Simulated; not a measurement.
**InSe: response to strain**

Aim: deform InSe (equal xx and yy strain of -1 %) and compute stress, forces and field gradients with LAPW, PAW and all-electron datasets made for the crystal.

Computed with an electronic-structure code (DFT PBE, scalar-relativistic, unless a step's input says otherwise).

### 1 The starting structure

It takes space group C2/m (No. 12, monoclinic). The conventional cell has a = 11.736 Å, b = 4.110 Å, c = 4.610 Å, α = 90.00°, β = 110.30°, γ = 90.00°. In (site symmetry m) has 3 Se at 2.58 to 2.78 Å and 1 In at 2.74 Å as nearest neighbours. Se (site symmetry m) is surrounded by 3 In at 2.58 to 2.78 Å.

Coordinates:

```
CELL_PARAMETERS angstrom
5.86790 -2.05500 0.00000
5.86790 2.05500 0.00000
-1.59942 0.00000 4.32366
ATOMIC_POSITIONS crystal
In 0.88400 0.88400 0.00500
In 0.11600 0.11600 0.99500
Se 0.66000 0.66000 0.64200
Se 0.34000 0.34000 0.35800
```

Atoms are numbered in the order of the input: In1, In2, Se3, Se4.

### 2 After the deformation

Space group C2/m before, C2/m after.

### 3 LAPW, all electrons

File input.yaml:

```yaml
crystal:
  lattice:
    - [5.8092236498, -2.03445, 0.0]
    - [5.8092236498, 2.03445, 0.0]
    - [-1.5834215392, 0.0, 4.3236564064]
  atoms:
    - { symbol: In, position: [0.884, 0.884, 0.005] }
    - { symbol: In, position: [0.116, 0.116, 0.995] }
    - { symbol: Se, position: [0.66, 0.66, 0.642] }
    - { symbol: Se, position: [0.34, 0.34, 0.358] }
kpoints:
  mp_grid: { grid: [7, 7, 6] }
  band_path:
    path:
      - [0.0, 0.0, 0.0]
      - [-0.284774151, 0.284774151, 0.0]
      - [-0.715225849, -0.284774151, 0.0]
      - [-0.5, -0.5, 0.0]
      - [0.0, 0.0, 0.0]
      - [-0.5, -0.5, 0.5]
      - [-0.7454003537, -0.2545996463, 0.5]
      - [-0.2545996463, 0.2545996463, 0.5]
      - [0.0, 0.0, 0.5]
    npoints: 5
scf:
  occupations: { method: fermi_dirac, width: 0.02 }
hamiltonian:
  xc: pbe
  pseudopotentials: { kind: all_electron, lapw: { basis_error: 0.0005 } }
output:
  forces: true
  stress: true
  eigenvalues: true
```

Launch:

```console
dft run input.yaml --threads 1 --pin off --max-ram 4096MiB --backend cpu --events-out ev --progress --plain --runs-dir out
```

Log (excerpt; [...] marks lines left out):

```text
LAPW: plane waves up to 9.101 Å⁻¹, error target 5.0e-4 eV per atom; small_component_spin mean_spin; Se in spheres of 1.237 Å, 24 of its electrons in bands, Dirac shells []; In in spheres of 1.327 Å, 21 of its electrons in bands, Dirac shells []
[...]
Pseudopotentials: kind: all_electron
Pseudopotential: In, LAPW, valence charge 21, Koelling and Harmon's equation, gaussian nucleus
Pseudopotential: Se, LAPW, valence charge 24, Koelling and Harmon's equation, gaussian nucleus
Functional definition: PBE
[...]
Crystal: 4 atoms, lattice volume = 102.199 Å³
Basis set: ecut = 315.59385830350567 eV, 1299 PW (Γ), FFT grids on a1−a2, a2, a3, exchange–correlation at level 2
Bands: 54, of which v1, the nominal top of the filled ones, is band 45 counted from 1 (44 counted from 0)
Symmetry: 4 space group operations
Space group: C2/m (ITA 12), of the structure as read, at distance tolerance 4.7e-5 Å
k-points: 88 of 294
[...]
SCF iter   1: F=—  HF=-452345.472494 eV  |F-HF|=—  |Δ(HF+E_count)|=         —  Δρ=2.80e-2  dr2=1.55e0  ethr=1.72e-3  ⟨swp⟩=2.0  Hψ=29979  notcnv=0
[...]
the basis was enlarged: its passes take 760.2 KiB over the memory plan, 1 of 1 planned eigensolver slots
[...]
SCF iter   9: F=-452344.991851 eV  HF=-452344.991851 eV  |F-HF|=1.18e-8  |Δ(HF+E_count)|=   2.52e-7  Δρ=5.40e-6  dr2=3.92e-8  ethr=3.26e-10  ⟨swp⟩=3.0  Hψ=14353  notcnv=0
[...]
the search or the solves at the SCF's close seem to have found levels that the self-consistency loop had missed (the run counts 1). By its estimate they hold under 1e-12 electrons; where the run keeps them, the occupations were computed again with them
NSCF: frozen V_eff on 41 k-points
SCF converged after 9 iterations
Free energy (F): -452344.991851 eV
[...]
E sigma→0 (E₀):  -452344.991851 eV
Fermi energy:    11.263344 eV
[...]
--- Forces (eV/Å), atoms counted from 1 ---
  atom   1  In    -0.10195312     0.00000000     0.55609217
  atom   2  In     0.10195312     0.00000000    -0.55609217
  atom   3  Se    -0.81089976     0.00000000    -0.25173777
  atom   4  Se     0.81089976     0.00000000     0.25173777
[...]
--- Stress (GPa, compression-positive) ---
        7.413135       0.000000       2.481685
        0.000000       2.549157       0.000000
        2.481685       0.000000       3.142656
  P = ⅓ Tr σ = 4.3683 GPa (43.683 kbar)
--- Band table (eV; the first three rows and the last of 88) ---
[...]
```

Wall time 77 s (1 thread of Intel Xeon 6975P-C (Granite Rapids), shared host); peak memory 1.1 GiB.

Result: pressure 4.37 GPa; gap 0.98 eV; largest force 0.849 eV/Å.

### 4 PAW on the default files

File input.yaml:

```yaml
crystal:
  lattice:
    - [5.8092236498, -2.03445, 0.0]
    - [5.8092236498, 2.03445, 0.0]
    - [-1.5834215392, 0.0, 4.3236564064]
  atoms:
    - { symbol: In, position: [0.884, 0.884, 0.005] }
    - { symbol: In, position: [0.116, 0.116, 0.995] }
    - { symbol: Se, position: [0.66, 0.66, 0.642] }
    - { symbol: Se, position: [0.34, 0.34, 0.358] }
kpoints:
  mp_grid: { grid: [7, 7, 6] }
scf:
  occupations: { method: fermi_dirac, width: 0.02 }
hamiltonian:
  xc: pbe
  pseudopotentials: { kind: paw }
output:
  forces: true
  stress: true
  eigenvalues: true
  efg: { contact_densities: true }
```

Launch:

```console
dft run input.yaml --threads 1 --pin off --max-ram 4096MiB --backend cpu --events-out ev --progress --plain --runs-dir out
```

Log (excerpt; [...] marks lines left out):

```text
In: output.efg is read without spin–orbit coupling, which moves field gradients at and beside such atoms by some per cent and up to a factor of two; PAW files take it under magnetization.noncollinear and magnetization.spin_orbit
[...]
Pseudopotentials: kind: paw
Pseudopotential: In, paw, valence charge 13, recommended cutoff 420 eV (normal)
Pseudopotential: Se, paw, valence charge 16, recommended cutoff 420 eV (normal)
Functional definition: PBE
[...]
Crystal: 4 atoms, lattice volume = 102.199 Å³
Basis set: ecut = 420 eV, 2019 PW (Γ), exchange–correlation on 90×90×64 points (8 copies of the dense FFT grid, shifted against one another)
Bands: 35, of which v1, the nominal top of the filled ones, is band 29 counted from 1 (28 counted from 0)
Symmetry: 4 space group operations
Space group: C2/m (ITA 12), of the structure as read, at distance tolerance 4.7e-5 Å
k-points: 88 of 294
[...]
--- Stress (GPa, compression-positive) ---
        7.405558       0.000000       2.481749
        0.000000       2.542782       0.000000
        2.481750       0.000000       3.136379
  P = ⅓ Tr σ = 4.3616 GPa (43.616 kbar)
--- PAW observables at the nuclei: V_zz in 10²¹ V/m², potentials from the cell's mean, atoms counted from 1 ---
  atom   1  In V_zz =   -18.848619   η = 0.0767   by run symmetry: allowed
            electrostatic potential = -7937.881176 V   contact ρ = 1133027.405502 e/Å³
  atom   2  In V_zz =   -18.848619   η = 0.0767   by run symmetry: allowed
            electrostatic potential = -7937.881176 V   contact ρ = 1133027.405502 e/Å³
  atom   3  Se V_zz =    +7.330333   η = 0.2546   by run symmetry: allowed
            electrostatic potential = -4711.972113 V   contact ρ = 262886.577450 e/Å³
  atom   4  Se V_zz =    +7.330333   η = 0.2546   by run symmetry: allowed
            electrostatic potential = -4711.972113 V   contact ρ = 262886.577450 e/Å³
--- Band table (eV; the first three rows and the last of 88) ---
[...]
```

Run time: 9 s. Hardware: 1 thread of Intel Xeon 6975P-C (Granite Rapids), shared host; peak memory 0.61 GiB.

In short: pressure 4.36 GPa; gap on the k mesh 1.02 eV; largest force 0.849 eV/Å; Vzz In1 -18.85 (η = 0.08), Se3 7.33 (η = 0.25) (10²¹ V/m²).

### 5 Datasets made for this crystal

input.yaml, as its differences from that of step 4:

```diff
@@ -16,3 +16,3 @@
   xc: pbe
-  pseudopotentials: { kind: paw }
+  pseudopotentials: { kind: all_electron, datasets: crystal }
 output:
```

Launch:

```console
dft run input.yaml --threads 1 --pin off --max-ram 4096MiB --backend cpu --events-out ev --progress --plain --runs-dir out
```

Log:

```text
hamiltonian.pseudopotentials.datasets: crystal makes datasets for this crystal and solves the spheres of its atoms anew in each pass: cutoff 240.0 eV, the density's 960.0 eV; for an error of 0.50 meV an atom under PBE, 2.0 meV for the cell; an energy difference from a run of another recipe may be off by several times the error for the cell, under r2SCAN by more, where some 0.1 meV an atom stays at smaller errors; Se in spheres of 1.207 Å, 6 of its electrons in bands, 10 on its site; In in spheres of 1.355 Å, 13 of its electrons in bands, 8 on its site; only band paths and densities of states list, in semicore columns, the levels of the semicore shells that are solved separately: 3d of Se, 4s of In, 4p of In
In: output.efg is read without spin–orbit coupling, which moves field gradients at and beside such atoms by some per cent and up to a factor of two; PAW files take it under magnetization.noncollinear and magnetization.spin_orbit
Engine: dft
Pseudopotentials: kind: all_electron
Pseudopotential: In, paw, valence charge 21, recommended cutoff 240 eV (normal), Koelling and Harmon's equation, gaussian nucleus
Pseudopotential: Se, paw, valence charge 16, recommended cutoff 240 eV (normal), Koelling and Harmon's equation, gaussian nucleus
Functional definition: PBE
  parameter kappa = 0.804
  parameter beta = 0.06672455060314922
  exchange = pbe_x(kappa = kappa, mu = beta*pi^2/3)
  correlation = pbe_c(beta = beta)
Crystal: 4 atoms, lattice volume = 102.199 Å³
Basis set: ecut = 240 eV, 861 PW (Γ), exchange–correlation on 64×64×48 points (8 copies of the dense FFT grid, shifted against one another)
Bands: 23, of which v1, the nominal top of the filled ones, is band 19 counted from 1 (18 counted from 0)
Symmetry: 4 space group operations
Space group: C2/m (ITA 12), of the structure as read, at distance tolerance 4.7e-5 Å
k-points: 88 of 294
Non-local potential: In, projectors of the file, l = 0: 1, l = 1: 1, l = 2: 2
Non-local potential: Se, projectors of the file, l = 0: 1, l = 1: 1
PAW form: soft (Blöchl's): semilocal exchange-correlation on the pseudo side does not see the compensation charge
PAW one-centre angular grid: In, 590 points (default); XC on its mesh's 1863 points in the sphere
PAW one-centre angular grid: Se, 110 points (default); XC on its mesh's 1859 points in the sphere
Initial density: superposition of atomic densities (neutral atoms: chi_scale 0, normalization atom)
Initial wavefunctions: pseudopotential atomic-orbital guess
Functional: x = pbe(κ = 0.804, μ = 0.2195149727645171), c = pbe(β = 0.06672455060314922)
iter 1 solved again at ethr=4.60e-3 eV; its pass at ethr=1.00e-1 eV (dr2=1.75e0 eV) is discarded
SCF iter   1: F=—  HF=-452345.422707 eV  |F-HF|=—  |Δ(HF+E_count)|=         —  Δρ=3.01e-2  dr2=1.70e0  ethr=4.60e-3  ⟨swp⟩=3.2  Hψ=10059  notcnv=0
preconditioner: auto → Resta (q_TF=auto, 2.314 Å⁻¹)  ε∞=4.1  [insulator: Δε(μ)=1.272 eV  Ē_g=12.875 eV  σ=0.020 eV  W_gap=1.00  n_scr=20 (ndim 8)  ℏωp=22.6 eV  f_vac=0.000  D(μ)=0.00/eV (n_scr^D=0)  ε∞_Penn≈4.1]
SCF iter   2: F=—  HF=-452345.028859 eV  |F-HF|=—  |Δ(HF+E_count)|=   3.94e-1  Δρ=1.50e-2  dr2=2.99e-1  ethr=4.46e-3  ⟨swp⟩=3.1  Hψ=4424  notcnv=0
iter 3 solved again at ethr=5.06e-5 eV; its pass at ethr=7.86e-4 eV (dr2=1.92e-2 eV) is discarded
SCF iter   3: F=—  HF=-452344.985838 eV  |F-HF|=—  |Δ(HF+E_count)|=   4.30e-2  Δρ=4.73e-3  dr2=1.95e-2  ethr=5.06e-5  ⟨swp⟩=2.8  Hψ=10351  notcnv=0  defer=12
SCF iter   4: F=—  HF=-452344.987858 eV  |F-HF|=—  |Δ(HF+E_count)|=   2.02e-3  Δρ=1.25e-3  dr2=1.33e-3  ethr=5.06e-5  ⟨swp⟩=3.2  Hψ=5032  notcnv=0  defer=15
SCF iter   5: F=—  HF=-452344.992333 eV  |F-HF|=—  |Δ(HF+E_count)|=   4.47e-3  Δρ=3.88e-4  dr2=1.51e-4  ethr=3.50e-6  ⟨swp⟩=3.1  Hψ=5208  notcnv=0  defer=5
SCF iter   6: F=—  HF=-452344.992468 eV  |F-HF|=—  |Δ(HF+E_count)|=   1.35e-4  Δρ=1.68e-4  dr2=3.17e-5  ethr=3.97e-7  ⟨swp⟩=3.0  Hψ=4870  notcnv=0  defer=4
SCF iter   7: F=—  HF=-452344.992501 eV  |F-HF|=—  |Δ(HF+E_count)|=   3.29e-5  Δρ=3.08e-5  dr2=1.28e-6  ethr=8.33e-8  ⟨swp⟩=3.0  Hψ=4420  notcnv=0  defer=2
SCF iter   8: F=—  HF=-452344.992503 eV  |F-HF|=—  |Δ(HF+E_count)|=   1.90e-6  Δρ=1.24e-5  dr2=1.95e-7  ethr=3.37e-9  ⟨swp⟩=3.0  Hψ=4349  notcnv=0  defer=2
SCF iter   9: F=-452344.992503 eV  HF=-452344.992503 eV  |F-HF|=7.22e-9  |Δ(HF+E_count)|=   1.16e-7  Δρ=4.11e-6  dr2=1.73e-8  ethr=5.13e-10  ⟨swp⟩=3.0  Hψ=5163  notcnv=0  defer=2
SCF 1 converged in 9 iterations: F = -452344.992501 eV  dr2 = 1.73e-8
  Residual-converged pass: ⟨swp⟩=3.2  Hψ=4191  notcnv=0  max |occ|·‖R‖ = 6.6e-6 eV (tolerance 6.7e-6 eV)  dr2=1.77e-8  dr2_onsite=9.25e-9  max |Δocc| = 2.0e-16
SCF converged after 9 iterations
Free energy (F): -452344.992501 eV
Harris-Foulkes:  -452344.992501 eV  (|F-HF|=7.22e-9)
Internal energy: -452344.992501 eV  (E = F + TS)
E sigma→0 (E₀):  -452344.992501 eV
Past the cutoff: the bands carry plane waves up to 1.75 times it, of which those up to 1.5 times it add -0.000382 eV an atom, each by itself; the spheres take 0.000704 eV an atom off the energy for waves past 1.75 times it
By the cutoff:   a pressure is off by up to 0.010 GPa (1.2 times the spheres' own share and the shells' term, over an atom's volume, and 0.004 GPa: a bound that held against runs at twice the plane waves)
Past the cutoffs: a stress includes 0.0040 GPa for waves and charges beyond them, in addition to the slope of what the spheres take
In the spheres:  the bands' charges fall short by 2.9e-7 e at most (sound up to 1e-3), those of shells solved beside the bands by 5.2e-8 e (sound up to 5e-4)
Fermi energy:    11.263367 eV
--- Per-component energies (eV) ---
  The terms above E_closure are by the made datasets' own strengths, without shells solved beside the bands.
--- Forces (eV/Å), atoms counted from 1 ---
  atom   1  In    -0.10198525     0.00000000     0.55608801
  atom   2  In     0.10198525     0.00000000    -0.55608801
  atom   3  Se    -0.81093389     0.00000000    -0.25188346
  atom   4  Se     0.81093389     0.00000000     0.25188346
  max |Σ_I F_I| component: 5.55e-17 eV/Å
--- Stress (GPa, compression-positive) ---
        7.413498       0.000000       2.481737
        0.000000       2.548206       0.000000
        2.481737       0.000000       3.141850
  P = ⅓ Tr σ = 4.3679 GPa (43.679 kbar)
  It holds what live shells' own plane waves past their cutoff add
--- PAW observables at the nuclei: V_zz in 10²¹ V/m², potentials from the cell's mean, atoms counted from 1 ---
  atom   1  In V_zz =   -18.829314   η = 0.0761   by run symmetry: allowed
            electrostatic potential = -7937.767736 V   contact ρ = 1132968.515315 e/Å³
  atom   2  In V_zz =   -18.829314   η = 0.0761   by run symmetry: allowed
            electrostatic potential = -7937.767736 V   contact ρ = 1132968.515315 e/Å³
  atom   3  Se V_zz =    +7.384556   η = 0.2560   by run symmetry: allowed
            electrostatic potential = -4711.935868 V   contact ρ = 262957.027856 e/Å³
  atom   4  Se V_zz =    +7.384556   η = 0.2560   by run symmetry: allowed
            electrostatic potential = -4711.935868 V   contact ρ = 262957.027856 e/Å³
--- Band table (eV; the first three rows and the last of 88) ---
  k-point 0: bands = ["-4.0195", "-3.9805", "-3.6542", "-3.6277", "-3.5812", "-3.5760", "-3.5530", "-3.4774", "-3.4608", "-3.3014", "-2.8178", "-0.7265", "6.0250", "6.5867", "6.7380", "7.8878", "8.4492", "8.9022", "9.6118", "13.6516"]
  k-point 1: bands = ["-4.0251", "-3.9817", "-3.6550", "-3.6201", "-3.5817", "-3.5796", "-3.5544", "-3.4687", "-3.4602", "-3.3013", "-2.6846", "-0.8655", "5.4245", "6.3070", "6.8828", "8.4124", "8.5638", "9.6429", "9.6686", "13.2750"]
  k-point 2: bands = ["-4.0327", "-3.9844", "-3.6568", "-3.6093", "-3.5858", "-3.5797", "-3.5580", "-3.4592", "-3.4559", "-3.2999", "-2.3141", "-1.2456", "4.6778", "5.7176", "7.6489", "8.8729", "9.2809", "9.6943", "10.2924", "12.3684"]
  k-point 87: bands = ["-4.0779", "-3.7927", "-3.7797", "-3.7228", "-3.6399", "-3.5522", "-3.5477", "-3.5113", "-3.3828", "-3.2756", "-1.9800", "-1.2593", "4.3712", "5.2985", "7.7137", "8.1668", "9.4286", "9.5070", "10.4843", "12.7498"]
```

It took 15 s on 1 thread of Intel Xeon 6975P-C (Granite Rapids), shared host; peak memory 0.81 GiB.

In short: pressure 4.37 GPa; gap on the k mesh 1.02 eV; largest force 0.849 eV/Å; Vzz In1 -18.83 (η = 0.08), Se3 7.38 (η = 0.26) (10²¹ V/m²).

### 6 Side by side

Stress (GPa, compression positive):

```csv
method,xx,yy,zz,yz,xz,xy
LAPW,7.41,2.55,3.14,0.00,2.48,0.00
PAW,7.41,2.54,3.14,0.00,2.48,0.00
crystal datasets,7.41,2.55,3.14,0.00,2.48,0.00
```

Forces (eV/Å):

```csv
atom,LAPW x,LAPW y,LAPW z,PAW x,PAW y,PAW z,crystal datasets x,crystal datasets y,crystal datasets z
In1,-0.102,0.000,0.556,-0.102,0.000,0.556,-0.102,0.000,0.556
In2,0.102,0.000,-0.556,0.102,0.000,-0.556,0.102,0.000,-0.556
Se3,-0.811,0.000,-0.252,-0.811,0.000,-0.251,-0.811,0.000,-0.252
Se4,0.811,0.000,0.252,0.811,0.000,0.251,0.811,0.000,0.252
```

| method | pressure (GPa) | gap on the k mesh (eV) | largest force (eV/Å) | Vzz In1 (10²¹ V/m²) | Vzz Se3 (10²¹ V/m²) | SCF cycles, all passes |
| --- | --- | --- | --- | --- | --- | --- |
| LAPW | 4.37 | 1.02 | 0.849 | – | – | 9 |
| PAW | 4.36 | 1.02 | 0.849 | -18.85 | 7.33 | 7 |
| crystal datasets | 4.37 | 1.02 | 0.849 | -18.83 | 7.38 | 9 |

### 7 Results

```
                                 quantity                                           value
                                 pressure  LAPW 4.37, PAW 4.36, crystal datasets 4.37 GPa
largest shear or deviatoric stress (LAPW)                                        3.04 GPa
```

**Reading.** The largest part of the stress beyond the pressure is 3.04 GPa in size, in the xx component; the atoms are carried along and not relaxed. No run of the undeformed cell stands beside it, so the pressure holds what the given cell had before the change. PAW: stress within 0.01 GPa of LAPW, forces within 1 meV/Å. Crystal datasets: stress within 0.01 GPa of LAPW, forces within 1 meV/Å.
